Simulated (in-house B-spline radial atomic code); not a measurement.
# Bh⁸⁵⁺: excited configurations

Wanted: excitation energies of Bh⁸⁵⁺ as differences of total energies (ΔSCF).

Method: Dirac-Hartree-Fock, average of configuration, Fermi nucleus, basis-set limit. Code: in-house B-spline radial atomic code version 1.

## (1) What is computed

```
element       : bohrium (Z = 107)
charge        : +85
electrons     : 22
configuration : [Ar] 3d4
Hamiltonian   : Dirac-Coulomb
nucleus       : Fermi, rms radius 5.973 fm
```

Outer shells as boxes (Hund's rule):

[Ar] 3d4
```
[Ar] core
3d [↑ ][↑ ][↑ ][↑ ][  ]
```

The boxes draw the filling by Hund's rule, which heavy ions in jj coupling don't follow; these runs average over all states of the configuration.

The run's settings:

```ini
Z = 107
electrons = 22.0
configuration = [Ar] 3d4
hamiltonian = dirac
method = hf
spin_polarised = False
nucleus = fermi
rms_radius = 5.973322202599964
mass_number = 270
atomic_mass = 270.133366
speed_of_light = 137.035999084
```

This reference run was done before. Its total energy is -32750.417918 hartree, and its levels are (the highest eight at most):

```csv
orbital,occupation,energy (eV),<r> (bohr)
2s1/2,2,-41457.4,0.04370
2p1/2,2,-40486.3,0.03440
2p3/2,4,-31994.1,0.04664
3s1/2,2,-15784.7,0.1116
3p1/2,2,-15371.2,0.1033
3p3/2,4,-13139.7,0.1226
3d3/2,1.6,-12638.6,0.1040
3d5/2,2.4,-12220.5,0.1094
```

## (2) [Ne] 3s2 3p5 3d4 5s1

Settings: those of step 1 with these lines changed.

```diff
@@ -2,3 +2,3 @@
 electrons = 22.0
-configuration = [Ar] 3d4
+configuration = [Ne] 3s2 3p5 3d4 5s1
 hamiltonian = dirac
```

From the run's result record (rounded, not every field):

```text
status: converged
iterations: 7
energy [hartree]: {"total": -32421.1867935, "kinetic": 46724.8402755, "nuclear": -81946.9754361, "coulomb": 3109.9142134, "exact_exchange": -308.965846218}
breit [hartree]: {"gaunt": 61.91425, "retardation": -5.731337, "frequency_dependence": -1.904134}
qed [hartree]: {"self_energy": 67.20448, "uehling": -21.99723, "wichmann_kroll": 1.34963}
recoil [hartree]: 0.03956744
total_with_corrections [hartree]: -32320.3115617
orbitals [hartree, bohr; first row names the columns]:
  - ["name", "occ", "eps", "<r>"]
  - ["1s1/2", 2.0, -6544.2369, 0.010693]
  - ["2s1/2", 2.0, -1529.7363, 0.043669]
  - ["2p1/2", 2.0, -1494.2337, 0.034401]
  - ["2p3/2", 4.0, -1181.7232, 0.046643]
  - ["3s1/2", 2.0, -583.74308, 0.11129]
  - ["3p1/2", 1.6667, -569.17534, 0.10299]
  - ["3p3/2", 3.3333, -486.7641, 0.12218]
  - ["3d3/2", 1.6, -468.62152, 0.10362]
  - ["3d5/2", 2.4, -453.15734, 0.109]
  - ["5s1/2", 1.0, -180.90099, 0.35561]
sum_r [bohr^k]: {"-1": 766.4111, "1": 1.948578, "2": 0.321117}
energy_minus_base [hartree]: 329.231124
energy_minus_base_with_corrections [hartree]: 328.350267
```

Wall time 0.33 s (1 thread, shared host).

energy_minus_base is the energy less that of the reference run.

## (3) Configuration [Ne] 3s2 3p5 3d4 5p1

Settings: those of step 2 with these lines changed.

```diff
@@ -2,3 +2,3 @@
 electrons = 22.0
-configuration = [Ne] 3s2 3p5 3d4 5s1
+configuration = [Ne] 3s2 3p5 3d4 5p1
 hamiltonian = dirac
```

From the record:

```text
status: converged
iterations: 7
energy [hartree]: {"total": -32408.0868261, "kinetic": 46678.9876926, "nuclear": -81886.1163141, "coulomb": 3107.83666645, "exact_exchange": -308.794871158}
breit [hartree]: {"gaunt": 61.94342, "retardation": -5.739974, "frequency_dependence": -1.918591}
qed [hartree]: {"self_energy": 67.03984, "uehling": -21.9326, "wichmann_kroll": 1.346175}
recoil [hartree]: 0.03939902
total_with_corrections [hartree]: -32307.3091594
orbitals [hartree, bohr; first row names the columns]:
  - ["name", "occ", "eps", "<r>"]
  - ["1s1/2", 2.0, -6544.3126, 0.010693]
  - ["2s1/2", 2.0, -1529.7776, 0.043672]
  - ["2p1/2", 2.0, -1494.3325, 0.034401]
  - ["2p3/2", 4.0, -1181.8189, 0.046643]
  - ["3s1/2", 2.0, -583.7989, 0.1113]
  - ["3p1/2", 1.6667, -569.29113, 0.10298]
  - ["3p3/2", 3.3333, -486.87511, 0.12217]
  - ["3d3/2", 1.6, -468.726, 0.10362]
  - ["3d5/2", 2.4, -453.26177, 0.109]
  - ["5p1/2", 0.33333, -177.81918, 0.35036]
  - ["5p3/2", 0.66667, -162.79183, 0.38401]
sum_r [bohr^k]: {"-1": 765.8404, "1": 1.965755, "2": 0.3361501}
energy_minus_base [hartree]: 342.331091
energy_minus_base_with_corrections [hartree]: 341.352669
```

Run time: 0.35 s. Hardware: 1 thread, shared host.

## (4) Run with [Ar] 3d3 5g1

Settings: those of step 3 with these lines changed.

```diff
@@ -2,3 +2,3 @@
 electrons = 22.0
-configuration = [Ne] 3s2 3p5 3d4 5p1
+configuration = [Ar] 3d3 5g1
 hamiltonian = dirac
```

From the record:

```text
status: converged
iterations: 7
energy [hartree]: {"total": -32444.3511352, "kinetic": 46804.2695107, "nuclear": -82045.5475491, "coulomb": 3111.52439298, "exact_exchange": -314.597489824}
breit [hartree]: {"gaunt": 62.37415, "retardation": -5.771758, "frequency_dependence": -1.962151}
qed [hartree]: {"self_energy": 67.20582, "uehling": -21.96415, "wichmann_kroll": 1.348624}
recoil [hartree]: 0.03951621
total_with_corrections [hartree]: -32343.0810792
orbitals [hartree, bohr; first row names the columns]:
  - ["name", "occ", "eps", "<r>"]
  - ["1s1/2", 2.0, -6543.4486, 0.010694]
  - ["2s1/2", 2.0, -1530.1181, 0.043676]
  - ["2p1/2", 2.0, -1494.5685, 0.034382]
  - ["2p3/2", 4.0, -1182.2198, 0.046601]
  - ["3s1/2", 2.0, -584.26715, 0.11124]
  - ["3p1/2", 2.0, -569.26559, 0.10296]
  - ["3p3/2", 4.0, -486.66383, 0.12216]
  - ["3d3/2", 1.2, -469.14207, 0.10352]
  - ["3d5/2", 1.8, -453.61131, 0.10889]
  - ["5g7/2", 0.44444, -149.41589, 0.31377]
  - ["5g9/2", 0.55556, -148.81643, 0.31594]
sum_r [bohr^k]: {"-1": 767.331, "1": 1.916131, "2": 0.2896861}
energy_minus_base [hartree]: 306.066782
energy_minus_base_with_corrections [hartree]: 305.580749
```

Wall time 0.43 s (1 thread, shared host).

Radial density 4πr²n(r) and radial functions P(r) = rR(r):

```csv
r (bohr),4πr²n,3d5/2,5g9/2
0.000986,53.54,0.0001,0.0000
0.00143,78.35,0.0003,0.0000
0.00207,109.2,0.0010,0.0000
0.00299,142.8,0.0028,0.0000
0.00433,171.4,0.0078,0.0000
0.00626,183.5,0.0212,0.0000
0.00906,173.1,0.0563,0.0000
0.0131,155.0,0.1430,0.0001
0.0190,162.2,0.3442,0.0004
0.0275,194.6,0.7570,0.0019
0.0397,183.5,1.4685,0.0092
0.0575,119.8,2.4137,0.0411
0.0832,111.2,3.1046,0.1595
0.120,104.0,2.8300,0.5050
0.174,34.27,1.5656,1.2311
0.252,6.113,0.4223,1.9934
0.365,3.168,0.0401,1.7778
0.528,0.4401,0.0009,0.6677
0.764,0.004993,0.0000,0.0715
1.11,1.336e-06,0.0000,0.0012
```

On the record's full grid the radial density has clear maxima near r = 0.0063, 0.033, 0.10 bohr.

X-ray form factor of the spherical density:

```csv
sinθ/λ (1/Å),f (electrons)
0,22.000
0.1,21.979
0.2,21.915
0.3,21.810
0.4,21.667
0.6,21.272
0.8,20.755
1,20.144
1.4,18.748
1.8,17.249
2.5,14.616
4,9.810
6,6.493
```

## (5) [Ar] 3d3 4p1

Settings: those of step 4 with these lines changed.

```diff
@@ -2,3 +2,3 @@
 electrons = 22.0
-configuration = [Ar] 3d3 5g1
+configuration = [Ar] 3d3 4p1
 hamiltonian = dirac
```

From the record:

```text
status: converged
iterations: 7
energy [hartree]: {"total": -32565.9607739, "kinetic": 46977.2356099, "nuclear": -82377.3897942, "coulomb": 3150.35635115, "exact_exchange": -316.162940731}
breit [hartree]: {"gaunt": 62.83895, "retardation": -5.84693, "frequency_dependence": -1.984415}
qed [hartree]: {"self_energy": 67.28111, "uehling": -21.97557, "wichmann_kroll": 1.349569}
recoil [hartree]: 0.03937643
total_with_corrections [hartree]: -32464.2586844
orbitals [hartree, bohr; first row names the columns]:
  - ["name", "occ", "eps", "<r>"]
  - ["1s1/2", 2.0, -6540.6028, 0.010695]
  - ["2s1/2", 2.0, -1527.9894, 0.043686]
  - ["2p1/2", 2.0, -1492.3142, 0.034391]
  - ["2p3/2", 4.0, -1180.1669, 0.046615]
  - ["3s1/2", 2.0, -582.92375, 0.11132]
  - ["3p1/2", 2.0, -567.87924, 0.10303]
  - ["3p3/2", 4.0, -485.42827, 0.12227]
  - ["3d3/2", 1.2, -467.71346, 0.10364]
  - ["3d5/2", 1.8, -452.22898, 0.10901]
  - ["4p1/2", 0.33333, -291.3199, 0.20928]
  - ["4p3/2", 0.66667, -260.38938, 0.23591]
sum_r [bohr^k]: {"-1": 770.4325, "1": 1.829429, "2": 0.240509}
energy_minus_base [hartree]: 184.457144
energy_minus_base_with_corrections [hartree]: 184.403144
```

Run time: 0.34 s. Hardware: 1 thread, shared host.

## (6) Run with [Ar] 3d3 6d1

Settings: those of step 5 with these lines changed.

```diff
@@ -2,3 +2,3 @@
 electrons = 22.0
-configuration = [Ar] 3d3 4p1
+configuration = [Ar] 3d3 6d1
 hamiltonian = dirac
```

From the record:

```text
status: converged
iterations: 7
energy [hartree]: {"total": -32403.3936513, "kinetic": 46765.7286442, "nuclear": -81943.0604673, "coulomb": 3088.69739698, "exact_exchange": -314.759225179}
breit [hartree]: {"gaunt": 62.43261, "retardation": -5.784788, "frequency_dependence": -1.962589}
qed [hartree]: {"self_energy": 67.20708, "uehling": -21.96345, "wichmann_kroll": 1.348582}
recoil [hartree]: 0.03934626
total_with_corrections [hartree]: -32302.0768623
orbitals [hartree, bohr; first row names the columns]:
  - ["name", "occ", "eps", "<r>"]
  - ["1s1/2", 2.0, -6544.3998, 0.010694]
  - ["2s1/2", 2.0, -1531.1303, 0.043678]
  - ["2p1/2", 2.0, -1495.5602, 0.034384]
  - ["2p3/2", 4.0, -1183.2428, 0.046604]
  - ["3s1/2", 2.0, -585.44925, 0.11125]
  - ["3p1/2", 2.0, -570.43069, 0.10297]
  - ["3p3/2", 4.0, -487.85867, 0.12217]
  - ["3d3/2", 1.2, -470.30666, 0.10353]
  - ["3d5/2", 1.8, -454.78621, 0.1089]
  - ["6d3/2", 0.4, -109.16184, 0.55478]
  - ["6d5/2", 0.6, -107.43507, 0.56446]
sum_r [bohr^k]: {"-1": 766.3732, "1": 2.161912, "2": 0.536616}
energy_minus_base [hartree]: 347.024266
energy_minus_base_with_corrections [hartree]: 346.584966
```

It took 0.34 s on 1 thread, shared host.

## (7) The excitation energies

| net move | configuration | energy above the reference (eV) | with Breit, QED, recoil (eV) | largest <r> (bohr) |
| --- | --- | --- | --- | --- |
| 3d → 4p | [Ar] 3d3 4p1 | 5019.33 | 5017.87 | 0.236 |
| 3d → 5g | [Ar] 3d3 5g1 | 8328.50 | 8315.28 | 0.316 |
| 3p → 5s | [Ne] 3s2 3p5 3d4 5s1 | 8958.84 | 8934.87 | 0.356 |
| 3p → 5p | [Ne] 3s2 3p5 3d4 5p1 | 9315.30 | 9288.68 | 0.384 |
| 3d → 6d | [Ar] 3d3 6d1 | 9443.01 | 9431.06 | 0.564 |

Quantum defects of the promoted electron, δ = n − ζ/√(−2ε) with ζ = 86 and ε its orbital energy in hartree:

| promotion | δ |
| --- | --- |
| 3d → 4p | 0.304 |
| 3d → 5g | 0.020 |
| 3p → 5s | 0.479 |
| 3p → 5p | 0.306 |
| 3d → 6d | 0.152 |

At the bottom stands 3d → 4p (5019.33 eV), at the top 3d → 6d (9443.01 eV). Of those tabulated, the defect is largest for 5s (0.48) and least for 5g (0.02); at this charge much of the defect is relativistic. Two partly filled shells share a symmetry and can mix in the average, which may lower the energy, for: 3p → 5p; 3d → 6d. These are averages over configurations, without correlation, not spectroscopic levels.
